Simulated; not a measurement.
# FH₆SbSi₂: a spread of methods and bases

Aim: run FH₆SbSi₂ under a spread of inputs, and see what each costs and gives.

The runs use an electronic-structure code, Gaussian basis; the settings change from run to run.

**1. The geometry**

An earlier PBE0-D4 in a triple-zeta def2 set relaxation fixed the geometry. Sb takes a core potential in def2 sets; no spin-orbit term is included.

SMILES `[F][Sb]([SiH3])[SiH3]`, 10 atoms, charge 0, spin multiplicity 1.

Atoms are counted from 1 here; the program's logs count them from 0.

Bond lengths: F1–Sb2 1.939 Å, Sb2–Si3 2.586 Å, Sb2–Si4 2.586 Å, Si3–H5 1.486 Å, Si3–H6 1.485 Å, Si3–H7 1.489 Å, Si4–H8 1.486 Å, Si4–H9 1.485 Å, Si4–H10 1.489 Å. Angles: F1–Sb2–Si3 94.2°, F1–Sb2–Si4 94.2°, Si3–Sb2–Si4 88.9°, Sb2–Si3–H5 110.1°, Sb2–Si3–H6 111.2°, Sb2–Si3–H7 107.1°, H5–Si3–H6 109.8°, H5–Si3–H7 108.9°, H6–Si3–H7 109.7°, Sb2–Si4–H8 110.0°, Sb2–Si4–H9 111.2°, Sb2–Si4–H10 107.1°, H8–Si4–H9 109.8°, H8–Si4–H10 108.9°, H9–Si4–H10 109.7°.

Coordinates:

```mol
FH6SbSi2
  3D, bonds by distance, orders not assigned

 10  9  0  0  0  0  0  0  0  0999 V2000
   -2.1547   -1.0883   -0.8358 F   0  0
   -0.2655   -1.0645   -1.2721 Sb  0  0
   -0.0501    1.5014   -1.0330 Si  0  0
    0.4987   -1.3062    1.1866 Si  0  0
   -0.6487    2.1752   -2.2141 H   0  0
   -0.7100    1.9816    0.2076 H   0  0
    1.4045    1.8166   -0.9830 H   0  0
    0.2969   -2.7042    1.6472 H   0  0
   -0.2414   -0.3730    2.0735 H   0  0
    1.9534   -0.9899    1.2262 H   0  0
  1  2  8  0
  2  3  8  0
  2  4  8  0
  3  5  8  0
  3  6  8  0
  3  7  8  0
  4  8  8  0
  4  9  8  0
  4 10  8  0
M  END
```

**2. r2SCAN50/def2-mTZVPP**

Set apart from the defaults: the search for lower states set to light.

File in.yaml:

```yaml
crystal:
  periodic: [false, false, false]
  atoms:
    - {symbol: F, position_ang: [-2.154701, -1.088261, -0.835813]}
    - {symbol: Sb, position_ang: [-0.265455, -1.064532, -1.272110]}
    - {symbol: Si, position_ang: [-0.050111, 1.501404, -1.032977]}
    - {symbol: Si, position_ang: [0.498700, -1.306161, 1.186598]}
    - {symbol: H, position_ang: [-0.648652, 2.175210, -2.214145]}
    - {symbol: H, position_ang: [-0.710003, 1.981555, 0.207637]}
    - {symbol: H, position_ang: [1.404456, 1.816605, -0.983041]}
    - {symbol: H, position_ang: [0.296866, -2.704213, 1.647182]}
    - {symbol: H, position_ang: [-0.241361, -0.372969, 2.073540]}
    - {symbol: H, position_ang: [1.953359, -0.989939, 1.226229]}
basis:
  gaussian: {orbitals: def2-mTZVPP}
hamiltonian: {xc: {name: r2SCAN50}}
scf: {lower_state_search: light}
output: {forces: true}
```

The run is started by

```sh
$ dft run in.yaml --threads 2 --pin off --events-out ev --progress --plain --max-ram 32768MiB --backend cpu
```

Log (excerpt; [...] marks lines left out):

```text
Functional definition: r2SCAN50
  name "r2SCAN50"
  cite "Bursch, Neugebauer, Ehlert & Grimme, J. Chem. Phys. 156, 134105 (2022) doi:10.1063/5.0086040"
  cite "Furness, Kaplan, Ning, Perdew & Sun, J. Phys. Chem. Lett. 11, 8208 (2020) doi:10.1021/acs.jpclett.0c02405"
  cite "Furness, Kaplan, Ning, Perdew & Sun, J. Phys. Chem. Lett. 11, 9248 (2020) doi:10.1021/acs.jpclett.0c03077"
  parent r2scan
[...]
1419 factors; integrals over basis functions are off by at most 1.6e-3 eV
[...]
mean field -25106.77931305 eV, -922.6571217685 hartree, gradient 3.9e-5 eV, S^2 0.000000; 0 other end points of the search recorded, 0 dependent functions left out
[...]
reference -25106.77932252 eV, -922.6571221162 hartree; 33, 33 occupied and 111, 111 virtual orbitals, 1419 factors
Total energy: -25106.77932252 eV, -922.6571221162 hartree
Atom 0 at    -2.154701    -1.088261    -0.835813 Å, force     0.130323     0.015237    -0.012643 eV/Å
Atom 1 at    -0.265455    -1.064532    -1.272110 Å, force    -0.051751     0.120781     0.165197 eV/Å
Atom 2 at    -0.050111     1.501404    -1.032977 Å, force    -0.001729     0.151625    -0.010093 eV/Å
Atom 3 at     0.498700    -1.306161     1.186598 Å, force     0.035859    -0.041112     0.142016 eV/Å
Atom 4 at    -0.648652     2.175210    -2.214145 Å, force     0.097505    -0.121190     0.192800 eV/Å
Atom 5 at    -0.710003     1.981555     0.207637 Å, force     0.110872    -0.095386    -0.205513 eV/Å
Atom 6 at     1.404456     1.816605    -0.983041 Å, force    -0.234037    -0.063475    -0.005710 eV/Å
Atom 7 at     0.296866    -2.704213     1.647182 Å, force     0.030198     0.230586    -0.085826 eV/Å
Atom 8 at    -0.241361    -0.372969     2.073540 Å, force     0.120295    -0.150993    -0.162354 eV/Å
Atom 9 at     1.953359    -0.989939     1.226229 Å, force    -0.237537    -0.046074    -0.017873 eV/Å
Dipole moment:     0.511415     0.084859    -0.018972 e Å
```

Run time: 10 s. Hardware: 2 threads, shared host; peak memory 0.43 GiB.

Largest force 0.252 eV/Å, dipole 2.49 D.

**3. r2SCAN0/def2-mTZVP**

Set apart from the defaults: multiplicity 3, restricted open-shell orbitals, D3(BJ) dispersion, relativity set to scalar.

in.yaml: that of step 2 with these lines changed.

```diff
@@ -14,5 +14,5 @@
 basis:
-  gaussian: {orbitals: def2-mTZVPP}
-hamiltonian: {xc: {name: r2SCAN50}}
-scf: {lower_state_search: light}
+  gaussian: {orbitals: def2-mTZVP}
+magnetization: {spin_polarized: false, initial_magnetization: 2}
+hamiltonian: {xc: {name: r2SCAN0}, dispersion: d3bj, pseudopotentials: {relativity: scalar}}
 output: {forces: true}
```

The command is unchanged.

Log (excerpt; [...] marks lines left out):

```text
Warning: the engine holds no damping parameters fitted to this dispersion correction and functional, so the run takes those fitted to r2scan0 beside the three-body term, which d3bj leaves out (hamiltonian.dispersion, under Limitations)
Functional definition: r2SCAN0
  name "r2SCAN0"
  cite "Bursch, Neugebauer, Ehlert & Grimme, J. Chem. Phys. 156, 134105 (2022) doi:10.1063/5.0086040"
  cite "Furness, Kaplan, Ning, Perdew & Sun, J. Phys. Chem. Lett. 11, 8208 (2020) doi:10.1021/acs.jpclett.0c02405"
  cite "Furness, Kaplan, Ning, Perdew & Sun, J. Phys. Chem. Lett. 11, 9248 (2020) doi:10.1021/acs.jpclett.0c03077"
  parent r2scan
[...]
1142 factors; integrals over basis functions are off by at most 7.3e-4 eV
[...]
mean field -25136.12431619 eV, -923.7355307429 hartree, gradient 2.1e-5 eV, S^2 2.000000; 4 other end points of the search recorded, 0 dependent functions left out
[...]
reference -25136.12433242 eV, -923.7355313393 hartree; 34, 32 occupied and 83, 85 virtual orbitals, 1142 factors
Total energy: -25136.21942217 eV, -923.7390258235 hartree
Relativity: scalar
Atom 0 at    -2.154701    -1.088261    -0.835813 Å, force    -2.090592    -0.005731     0.509911 eV/Å
Atom 1 at    -0.265455    -1.064532    -1.272110 Å, force     2.197239     0.745071     0.395475 eV/Å
Atom 2 at    -0.050111     1.501404    -1.032977 Å, force    -0.026068     0.224642    -0.939963 eV/Å
Atom 3 at     0.498700    -1.306161     1.186598 Å, force     0.203862    -0.947764    -0.014971 eV/Å
Atom 4 at    -0.648652     2.175210    -2.214145 Å, force     0.080674     0.028674     0.136051 eV/Å
Atom 5 at    -0.710003     1.981555     0.207637 Å, force     0.008355    -0.236133    -0.006836 eV/Å
Atom 6 at     1.404456     1.816605    -0.983041 Å, force    -0.184335    -0.040593     0.084766 eV/Å
Atom 7 at     0.296866    -2.704213     1.647182 Å, force     0.059446     0.142253     0.046940 eV/Å
Atom 8 at    -0.241361    -0.372969     2.073540 Å, force    -0.047587     0.043792    -0.230322 eV/Å
Atom 9 at     1.953359    -0.989939     1.226229 Å, force    -0.200996     0.045789     0.018949 eV/Å
Dipole moment:     0.551158     0.134533     0.034253 e Å
```

Run time: 17 s. Hardware: 2 threads, shared host; peak memory 0.43 GiB.

Largest force 2.354 eV/Å, dipole 2.73 D.

**4. SVWN5/def2-SVP**

This run has charge -1, multiplicity 2, high accuracy, the search for lower states set to light.

in.yaml: that of step 3 with these lines changed.

```diff
@@ -14,5 +14,8 @@
 basis:
-  gaussian: {orbitals: def2-mTZVP}
-magnetization: {spin_polarized: false, initial_magnetization: 2}
-hamiltonian: {xc: {name: r2SCAN0}, dispersion: d3bj, pseudopotentials: {relativity: scalar}}
+  gaussian: {orbitals: def2-SVP}
+total_charge: -1
+magnetization: {spin_polarized: true, initial_magnetization: 1}
+hamiltonian: {xc: {name: SVWN5}}
+accuracy: high
+scf: {lower_state_search: light}
 output: {forces: true}
```

Launched as before.

Log (excerpt; [...] marks lines left out):

```text
Functional definition: SVWN5
  name "SVWN5"
  cite "Dirac, Proc. Camb. Phil. Soc. 26, 376 (1930) doi:10.1017/S0305004100016108"
  cite "Slater, Phys. Rev. 81, 385 (1951) doi:10.1103/PhysRev.81.385"
  cite "Vosko, Wilk & Nusair, Can. J. Phys. 58, 1200 (1980) doi:10.1139/p80-159"
[...]
2422 factors; integrals over basis functions are off by at most 1.9e-8 eV
[...]
mean field -25009.11768454 eV, -919.0681231179 hartree, gradient 4.6e-8 eV, S^2 0.750677; 3 other end points of the search recorded, 0 dependent functions left out
[...]
reference -25009.11768809 eV, -919.0681232484 hartree; 34, 33 occupied and 72, 73 virtual orbitals, 2422 factors
Total energy: -25009.11768809 eV, -919.0681232484 hartree
Atom 0 at    -2.154701    -1.088261    -0.835813 Å, force    -2.509393     0.104657     0.753090 eV/Å
Atom 1 at    -0.265455    -1.064532    -1.272110 Å, force     2.611988    -0.039613    -0.699578 eV/Å
Atom 2 at    -0.050111     1.501404    -1.032977 Å, force    -0.250564    -1.710762    -0.079710 eV/Å
Atom 3 at     0.498700    -1.306161     1.186598 Å, force    -0.627123     0.212065    -1.598117 eV/Å
Atom 4 at    -0.648652     2.175210    -2.214145 Å, force    -0.102241     0.512337    -0.372144 eV/Å
Atom 5 at    -0.710003     1.981555     0.207637 Å, force    -0.132483     0.494440     0.443474 eV/Å
Atom 6 at     1.404456     1.816605    -0.983041 Å, force     0.457097     0.555672     0.073668 eV/Å
Atom 7 at     0.296866    -2.704213     1.647182 Å, force     0.090294    -0.481659     0.416229 eV/Å
Atom 8 at    -0.241361    -0.372969     2.073540 Å, force    -0.091188     0.291296     0.602728 eV/Å
Atom 9 at     1.953359    -0.989939     1.226229 Å, force     0.553613     0.061567     0.460359 eV/Å
Dipole moment:     0.255224    -0.081847    -0.166077 e Å
```

Run time: 10 s. Hardware: 2 threads, shared host; peak memory 0.39 GiB.

Largest force 2.704 eV/Å, ⟨S²⟩ 0.751.

**5. B2PLYP/def2-SVP**

Set apart from the defaults: finite nuclei.

in.yaml: that of step 4 with these lines changed.

```diff
@@ -14,8 +14,3 @@
 basis:
-  gaussian: {orbitals: def2-SVP}
-total_charge: -1
-magnetization: {spin_polarized: true, initial_magnetization: 1}
-hamiltonian: {xc: {name: SVWN5}}
-accuracy: high
-scf: {lower_state_search: light}
-output: {forces: true}
+  gaussian: {orbitals: def2-SVP, nuclear_model: gaussian}
+hamiltonian: {xc: {name: B2PLYP}}
```

The command is unchanged.

Log (excerpt; [...] marks lines left out):

```text
Functional definition: B2PLYP
  name "B2PLYP"
  cite "Grimme, J. Chem. Phys. 124, 034108 (2006) doi:10.1063/1.2148954"
  cite "Becke, Phys. Rev. A 38, 3098 (1988) doi:10.1103/PhysRevA.38.3098"
  cite "Lee, Yang & Parr, Phys. Rev. B 37, 785 (1988) doi:10.1103/PhysRevB.37.785"
[...]
1103 factors; integrals over basis functions are off by at most 1.1e-3 eV
[...]
mean field -25079.06501108 eV, -921.6386399565 hartree, gradient 8.5e-6 eV, S^2 0.000000; 0 other end points of the search recorded, 0 dependent functions left out
15 core orbitals not correlated: weight in the atoms' cores, before any rotation towards them, 1.000 or more for the frozen orbitals, at most 0.000 for the correlated occupied ones
reference -25079.06518712 eV, -921.6386464259 hartree; 18, 18 occupied and 73, 73 virtual orbitals, 1103 factors
second order -17.02210462 eV of doubles, -0.00000000 eV of singles
Total energy: -25083.66115537 eV, -921.8075451437 hartree
```

It took 4.5 s on 2 threads, shared host; peak memory 0.25 GiB.

**6. B2GP-PLYP/def2-mTZVPP**

in.yaml: that of step 5 with these lines changed.

```diff
@@ -14,3 +14,3 @@
 basis:
-  gaussian: {orbitals: def2-SVP, nuclear_model: gaussian}
-hamiltonian: {xc: {name: B2PLYP}}
+  gaussian: {orbitals: def2-mTZVPP}
+hamiltonian: {xc: {name: B2GP-PLYP}}
```

Same command.

Log (excerpt; [...] marks lines left out):

```text
Functional definition: B2GP-PLYP
  name "B2GP-PLYP"
  cite "Karton, Tarnopolsky, Lamère, Schatz & Martin, J. Phys. Chem. A 112, 12868 (2008) doi:10.1021/jp801805p"
  cite "Becke, Phys. Rev. A 38, 3098 (1988) doi:10.1103/PhysRevA.38.3098"
  cite "Lee, Yang & Parr, Phys. Rev. B 37, 785 (1988) doi:10.1103/PhysRevB.37.785"
[...]
1419 factors; integrals over basis functions are off by at most 1.6e-3 eV
[...]
mean field -25081.87643750 eV, -921.7419579716 hartree, gradient 8.3e-7 eV, S^2 0.000000; 0 other end points of the search recorded, 0 dependent functions left out
15 core orbitals not correlated: weight in the atoms' cores, before any rotation towards them, 1.000 or more for the frozen orbitals, at most 0.000 for the correlated occupied ones
reference -25081.87657918 eV, -921.7419631785 hartree; 18, 18 occupied and 111, 111 virtual orbitals, 1419 factors
second order -18.64412752 eV of doubles, -0.00000000 eV of singles
Total energy: -25088.58846509 eV, -921.9886204360 hartree
```

Wall time 8 s (2 threads, shared host); peak memory 0.4 GiB.

(Continued in part 2 of 2.)
